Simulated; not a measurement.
# BGeH₄ (doublet): one geometry, many settings at distance Ge1–B2 = 6.777 Å

Aim: run BGeH₄ (doublet) at one geometry under a spread of methods and options, and see what each costs and gives.

The runs use an electronic-structure code, Gaussian basis; the settings change from run to run.

19 further runs of the same task are left out: 1 for a mislabelled method, 15 that didn't finish, 3 set aside as unsound or not needed.

## (1) What is computed

The geometry derives from a PBE0/def2-TZVP stationary point (not a proven minimum). One bond is set to the value named and the two fragments are kept rigid. No spin-orbit coupling is included. The filled d shell of Ge may be among the frozen orbitals whatever the setting's name suggests; the logs give the count.

6 atoms, charge 0, spin multiplicity 2.

Atoms are counted from 1 here; the program's logs count them from 0.

Bond lengths: Ge1–H3 1.536 Å, Ge1–H4 1.536 Å, B2–H5 1.193 Å, B2–H6 1.193 Å. Angles: H3–Ge1–H4 109.7°, H5–B2–H6 121.9°.

## (2) MP2 on ROHF/def2-SVP

The input, in.yaml:

```yaml
crystal:
  periodic: [false, false, false]
  atoms:
    - {symbol: Ge, position_ang: [0.000000, 0.000000, 0.986622]}
    - {symbol: B, position_ang: [0.000000, 0.000000, -5.790378]}
    - {symbol: H, position_ang: [0.000000, 1.255258, 1.871269]}
    - {symbol: H, position_ang: [0.000000, -1.255258, 1.871269]}
    - {symbol: H, position_ang: [0.000000, 1.042369, -6.369787]}
    - {symbol: H, position_ang: [0.000000, -1.042369, -6.369787]}
basis:
  gaussian: {orbitals: def2-SVP, point_charges: [{charge: 0.50, position_ang: [4.748, -0.096, 0.024]}]}
magnetization: {spin_polarized: false, initial_magnetization: 1}
correlation: {method: mp2, electrons: outside_noble_gas}
```

Run with:

```console
$ dft run in.yaml --threads 1 --pin off --events-out ev --progress --plain --max-ram 2393MiB
```

Standard output:

```text
Functional definition: HF
  name "HF"
  cite "Fock, Z. Phys. 61, 126 (1930) doi:10.1007/BF01340294"
  parent pbe
  exchange = exact_x
  correlation = 0
670 factors; integrals over basis functions are off by at most 1.3e-3 eV
mean field evaluation 1: about -57195.5225 eV, gradient 1.1e1 eV
mean field evaluation 2: about -57195.5379 eV, gradient 1.1e1 eV
mean field evaluation 4: about -57196.4695 eV, gradient 1.5e0 eV
mean field evaluation 8: about -57196.4779 eV, gradient 3.1e-3 eV
mean field evaluation 16: about -57195.6136 eV, gradient 3.5e0 eV
mean field -57196.47789495 eV, -2101.9317934743 hartree, gradient 1.6e-6 eV, S^2 0.750000; 2 other end points of the search recorded, 0 dependent functions left out
mean field evaluation 32: about -57196.5067 eV, gradient 1.1e-2 eV
unrestricted determinant -57196.67532245 eV, -2101.9390488009 hartree, S^2 1.2738
15 core orbitals not correlated: weight in the atoms' cores, before any rotation towards them, 0.999 or more for the frozen orbitals, at most 0.000 for the correlated occupied ones
reference -57196.47789495 eV, -2101.9317934743 hartree; 6, 5 occupied and 45, 46 virtual orbitals, 670 factors
second order -4.08338324 eV of doubles, -0.01928690 eV of singles
Total energy: -57200.58056510 eV, -2102.0825638212 hartree
```

Wall time 1.7 s (1 thread of Arm Neoverse V1, shared host).

## (3) CASSCF(1,2)/STO-3G

in.yaml, as its differences from that of step 2:

```diff
@@ -10,4 +10,7 @@
 basis:
-  gaussian: {orbitals: def2-SVP, point_charges: [{charge: 0.50, position_ang: [4.748, -0.096, 0.024]}]}
+  gaussian: {orbitals: STO-3G}
 magnetization: {spin_polarized: false, initial_magnetization: 1}
-correlation: {method: mp2, electrons: outside_noble_gas}
+hamiltonian: {pseudopotentials: {relativity: scalar}}
+correlation: {active_space: {window: {electrons: 1, orbitals: 2}}}
+scf: {lower_state_search: light}
+output: {forces: true}
```

Same command.

Standard output, shortened:

```text
Functional definition: HF
  name "HF"
  cite "Fock, Z. Phys. 61, 126 (1930) doi:10.1007/BF01340294"
  parent pbe
[...]
285 factors; integrals over basis functions are off by at most 2.7e-5 eV
[...]
mean field -57008.87395826 eV, -2095.0374759635 hartree, gradient 8.4e-6 eV, S^2 0.750000; 0 other end points of the search recorded, 0 dependent functions left out
reference -57008.87395826 eV, -2095.0374759635 hartree; 21, 20 occupied and 6, 7 virtual orbitals, 285 factors
state -57008.87395826 eV, -2095.0374759635 hartree
[...]
Total energy: -57008.87395826 eV, -2095.0374759635 hartree
Relativity: scalar
Atom 0 at     0.000000     0.000000     0.986622 Å, force     0.000000    -0.000000    -0.406484 eV/Å
Atom 1 at     0.000000     0.000000    -5.790378 Å, force    -0.000000    -0.000000    -1.050053 eV/Å
Atom 2 at     0.000000     1.255258     1.871269 Å, force    -0.000000    -1.937377     0.203285 eV/Å
Atom 3 at     0.000000    -1.255258     1.871269 Å, force    -0.000000     1.937377     0.203285 eV/Å
Atom 4 at     0.000000     1.042369    -6.369787 Å, force     0.000000    -0.847129     0.524984 eV/Å
Atom 5 at     0.000000    -1.042369    -6.369787 Å, force     0.000000     0.847129     0.524984 eV/Å
Dipole moment:     0.000000    -0.000000     0.283185 e Å
```

Wall time 0.45 s (1 thread of Arm Neoverse V1, shared host).

From the report: 2 determinants; active occupations 1.00, 0.00. With so small a space the active step adds no correlation: the energy is the mean field's.

## (4) HF/cc-pVDZ

in.yaml, as its differences from that of step 3:

```diff
@@ -10,7 +10,7 @@
 basis:
-  gaussian: {orbitals: STO-3G}
-magnetization: {spin_polarized: false, initial_magnetization: 1}
-hamiltonian: {pseudopotentials: {relativity: scalar}}
-correlation: {active_space: {window: {electrons: 1, orbitals: 2}}}
-scf: {lower_state_search: light}
-output: {forces: true}
+  gaussian: {orbitals: cc-pVDZ}
+magnetization: {spin_polarized: true, initial_magnetization: 1}
+hamiltonian: {xc: hf}
+accuracy: high
+scf: {lower_state_search: full}
+output: {orbitals: {seedname: orbitals}}
```

Same command.

Standard output, shortened:

```text
Functional definition: HF
  name "HF"
  cite "Fock, Z. Phys. 61, 126 (1930) doi:10.1007/BF01340294"
  parent pbe
[...]
1203 factors; integrals over basis functions are off by at most 7.6e-9 eV
[...]
mean field -57203.58892180 eV, -2102.1931188910 hartree, gradient 1.0e-8 eV, S^2 1.242374; 10 other end points of the search recorded, 0 dependent functions left out
reference -57203.58892180 eV, -2102.1931188910 hartree; 21, 20 occupied and 40, 41 virtual orbitals, 1203 factors
Total energy: -57203.58892180 eV, -2102.1931188910 hartree
```

Run time: 7 s. Hardware: 1 thread of Arm Neoverse V1, shared host.

From the report: ⟨S²⟩ of the determinant 1.242 (pure doublet: 0.75).

## (5) BCCD on UHF/def2-mTZVP

in.yaml, as its differences from that of step 4:

```diff
@@ -10,7 +10,4 @@
 basis:
-  gaussian: {orbitals: cc-pVDZ}
+  gaussian: {orbitals: def2-mTZVP}
 magnetization: {spin_polarized: true, initial_magnetization: 1}
-hamiltonian: {xc: hf}
-accuracy: high
-scf: {lower_state_search: full}
-output: {orbitals: {seedname: orbitals}}
+correlation: {method: bccd, electrons: outside_noble_gas}
```

Launched as before.

Standard output, shortened:

```text
Functional definition: HF
  name "HF"
  cite "Fock, Z. Phys. 61, 126 (1930) doi:10.1007/BF01340294"
  parent pbe
[...]
659 factors; integrals over basis functions are off by at most 9.8e-4 eV
[...]
mean field -57204.37234299 eV, -2102.2219090886 hartree, gradient 2.4e-6 eV, S^2 1.219924; 18 other end points of the search recorded, 0 dependent functions left out
determinant -57204.37234299 eV, -2102.2219090886 hartree, with singles and doubles -57208.69550232 eV, -2102.3807822638 hartree
determinant -57204.00959331 eV, -2102.2085782839 hartree, with singles and doubles -57208.05453049 eV, -2102.3572269834 hartree
determinant -57203.28549920 eV, -2102.1819683160 hartree, with singles and doubles -57207.65913653 eV, -2102.3426965233 hartree
determinant -57203.28540253 eV, -2102.1819647634 hartree, with singles and doubles -57207.65869123 eV, -2102.3426801590 hartree
determinant -57202.78702851 eV, -2102.1636498560 hartree, with singles and doubles -57207.29085274 eV, -2102.3291623437 hartree
determinant -57202.66462865 eV, -2102.1591517443 hartree, with singles and doubles -57207.35056728 eV, -2102.3313568126 hartree
determinant -57202.40620995 eV, -2102.1496550321 hartree, with singles and doubles -57206.64148672 eV, -2102.3052985826 hartree
determinant -57201.68460984 eV, -2102.1231367172 hartree, with singles and doubles -57206.23882291 eV, -2102.2905009606 hartree
15 core orbitals not correlated: weight in the atoms' cores, before any rotation towards them, 0.999 or more for the frozen orbitals, at most 0.000 for the correlated occupied ones
reference -57204.37234299 eV, -2102.2219090886 hartree; 6, 5 occupied and 46, 47 virtual orbitals, 659 factors
second order -3.21000167 eV of doubles, -0.00000000 eV of singles
cycle   1  -4.37095415 eV  change   -2.3e-1 eV  update   3.6e-2
[...]
cycle  14  -4.35220264 eV  change    2.0e-6 eV  update   7.2e-6
Total energy: -57208.72454563 eV, -2102.3818495856 hartree
```

It took 17 s on 1 thread of Arm Neoverse V1, shared host.

From the report: ⟨S²⟩ of the determinant 1.220 (pure doublet: 0.75); correlation -4.3522 eV; largest double amplitude 0.11.

## (6) CASSCF(3,8)/6-31G

in.yaml, as its differences from that of step 5:

```diff
@@ -10,4 +10,5 @@
 basis:
-  gaussian: {orbitals: def2-mTZVP}
-magnetization: {spin_polarized: true, initial_magnetization: 1}
-correlation: {method: bccd, electrons: outside_noble_gas}
+  gaussian: {orbitals: 6-31G}
+magnetization: {spin_polarized: false, initial_magnetization: 1}
+hamiltonian: {pseudopotentials: {relativity: scalar}}
+correlation: {active_space: {window: {electrons: 3, orbitals: 8}, states: [{multiplicity: 2, weights: [1, 1]}, {multiplicity: 4, weights: [1]}]}}
```

Launched as before.

Standard output:

```text
Functional definition: HF
  name "HF"
  cite "Fock, Z. Phys. 61, 126 (1930) doi:10.1007/BF01340294"
  parent pbe
  exchange = exact_x
  correlation = 0
822 factors; integrals over basis functions are off by at most 1.1e-7 eV
mean field evaluation 1: about -57659.4574 eV, gradient 1.8e1 eV
mean field evaluation 2: about -57659.4798 eV, gradient 1.8e1 eV
mean field evaluation 4: about -57666.9987 eV, gradient 5.8e0 eV
mean field evaluation 8: about -57667.3192 eV, gradient 1.4e0 eV
mean field evaluation 16: about -57667.3293 eV, gradient 3.5e-6 eV
mean field evaluation 32: about -57663.3875 eV, gradient 3.7e0 eV
mean field evaluation 64: about -57665.6778 eV, gradient 8.1e-6 eV
mean field -57667.32929523 eV, -2119.2352632801 hartree, gradient 3.5e-6 eV, S^2 0.750000; 6 other end points of the search recorded, 0 dependent functions left out
reference -57667.32929523 eV, -2119.2352632801 hartree; 21, 20 occupied and 25, 26 virtual orbitals, 822 factors
state -57667.71380310 eV, -2119.2493936835 hartree
state -57667.09326136 eV, -2119.2265891953 hartree
state -57667.09318635 eV, -2119.2265864387 hartree
Total energy: -57667.30008360 eV, -2119.2341897725 hartree
Relativity: scalar
```

Wall time 13 s (1 thread of Arm Neoverse V1, shared host).

From the report: 224 determinants; active occupations (of the averaged states) 1.31, 1.00, 0.68, 0.00, 0.00, 0.00, 0.00, 0.00.

## (7) BCCD(T) on UHF/cc-pVDZ

The input, in.yaml:

```yaml
crystal:
  periodic: [false, false, false]
  atoms:
    - {symbol: Ge, position_ang: [0.000000, 0.000000, 0.986622]}
    - {symbol: B, position_ang: [0.000000, 0.000000, -5.790378]}
    - {symbol: H, position_ang: [0.000000, 1.255258, 1.871269]}
    - {symbol: H, position_ang: [0.000000, -1.255258, 1.871269]}
    - {symbol: H, position_ang: [0.000000, 1.042369, -6.369787]}
    - {symbol: H, position_ang: [0.000000, -1.042369, -6.369787]}
basis:
  gaussian: {orbitals: cc-pVDZ}
magnetization: {spin_polarized: true, initial_magnetization: 1}
correlation: {method: bccd_t, electrons: outside_noble_gas}
scf: {lower_state_search: full}
```

Same command.

Standard output, shortened:

```text
Functional definition: HF
  name "HF"
  cite "Fock, Z. Phys. 61, 126 (1930) doi:10.1007/BF01340294"
  parent pbe
[...]
632 factors; integrals over basis functions are off by at most 1.2e-3 eV
[...]
mean field -57203.58885348 eV, -2102.1931163804 hartree, gradient 1.4e-6 eV, S^2 1.242373; 24 other end points of the search recorded, 0 dependent functions left out
determinant -57203.58885348 eV, -2102.1931163804 hartree, with singles and doubles -57208.70568564 eV, -2102.3811564938 hartree
determinant -57203.22959981 eV, -2102.1799140514 hartree, with singles and doubles -57208.02538493 eV, -2102.3561559039 hartree
determinant -57202.51548705 eV, -2102.1536708914 hartree, with singles and doubles -57207.61656001 eV, -2102.3411318653 hartree
determinant -57202.51540968 eV, -2102.1536680483 hartree, with singles and doubles -57207.61650858 eV, -2102.3411299752 hartree
determinant -57202.00073328 eV, -2102.1347540393 hartree, with singles and doubles -57207.24233284 eV, -2102.3273792703 hartree
determinant -57201.86297399 eV, -2102.1296914787 hartree, with singles and doubles -57207.30278385 eV, -2102.3296008038 hartree
determinant -57201.62437294 eV, -2102.1209230520 hartree, with singles and doubles -57206.55657370 eV, -2102.3021780868 hartree
determinant -57200.91237641 eV, -2102.0947576623 hartree, with singles and doubles -57206.14103331 eV, -2102.2869072592 hartree
15 core orbitals not correlated: weight in the atoms' cores, before any rotation towards them, 0.999 or more for the frozen orbitals, at most 0.000 for the correlated occupied ones
reference -57203.58885348 eV, -2102.1931163804 hartree; 6, 5 occupied and 40, 41 virtual orbitals, 632 factors
second order -3.82158866 eV of doubles, -0.00000000 eV of singles
cycle   1  -5.19023759 eV  change   -7.3e-2 eV  update   3.1e-2
[...]
cycle  14  -5.15767627 eV  change   -5.4e-6 eV  update   3.6e-6
perturbative correction -0.08750958 eV, -0.0032159177 hartree
Total energy: -57208.83403933 eV, -2102.3858734051 hartree
```

Wall time 19 s (1 thread of Arm Neoverse V1, shared host).

From the report: ⟨S²⟩ of the determinant 1.242 (pure doublet: 0.75); correlation -5.2452 eV; largest double amplitude 0.11.

## (8) All runs side by side

Where basis and cores are those of an earlier UCCSDT(Q)/cc-pVDZ run (-57208.8609 eV), and the state is the same kind, the miss against it is given.

```tsv
level	correlated	functions	energy (eV)	from UCCSDT(Q) (meV)	time
MP2 on ROHF/def2-SVP (beside a point charge)	outside noble gas	66	-57200.5806		1.7 s
CASSCF(1,2)/STO-3G (relativity set)		27	-57008.8740		0.45 s
HF/cc-pVDZ		61	-57203.5889	5272.0	7 s
BCCD on UHF/def2-mTZVP	outside noble gas	67	-57208.7245		17 s
CASSCF(3,8)/6-31G (mean of several states, relativity set)		46	-57667.3001		13 s
BCCD(T) on UHF/cc-pVDZ	outside noble gas	61	-57208.8340	26.8	19 s
```

## (9) What came out

```
quantity                                        value
    runs                                            6
quickest  CASSCF(1,2)/STO-3G (relativity set), 0.45 s
 slowest                 BCCD(T) on UHF/cc-pVDZ, 19 s
```

Total energies in different bases, with other cores or another treatment of relativity can't be set against each other. BCCD(T) on UHF/cc-pVDZ took 42 times as long as CASSCF(1,2)/STO-3G (relativity set); the jobs differ in more than the method. Hartree-Fock, CASSCF and CASCI lack dynamic correlation by design.
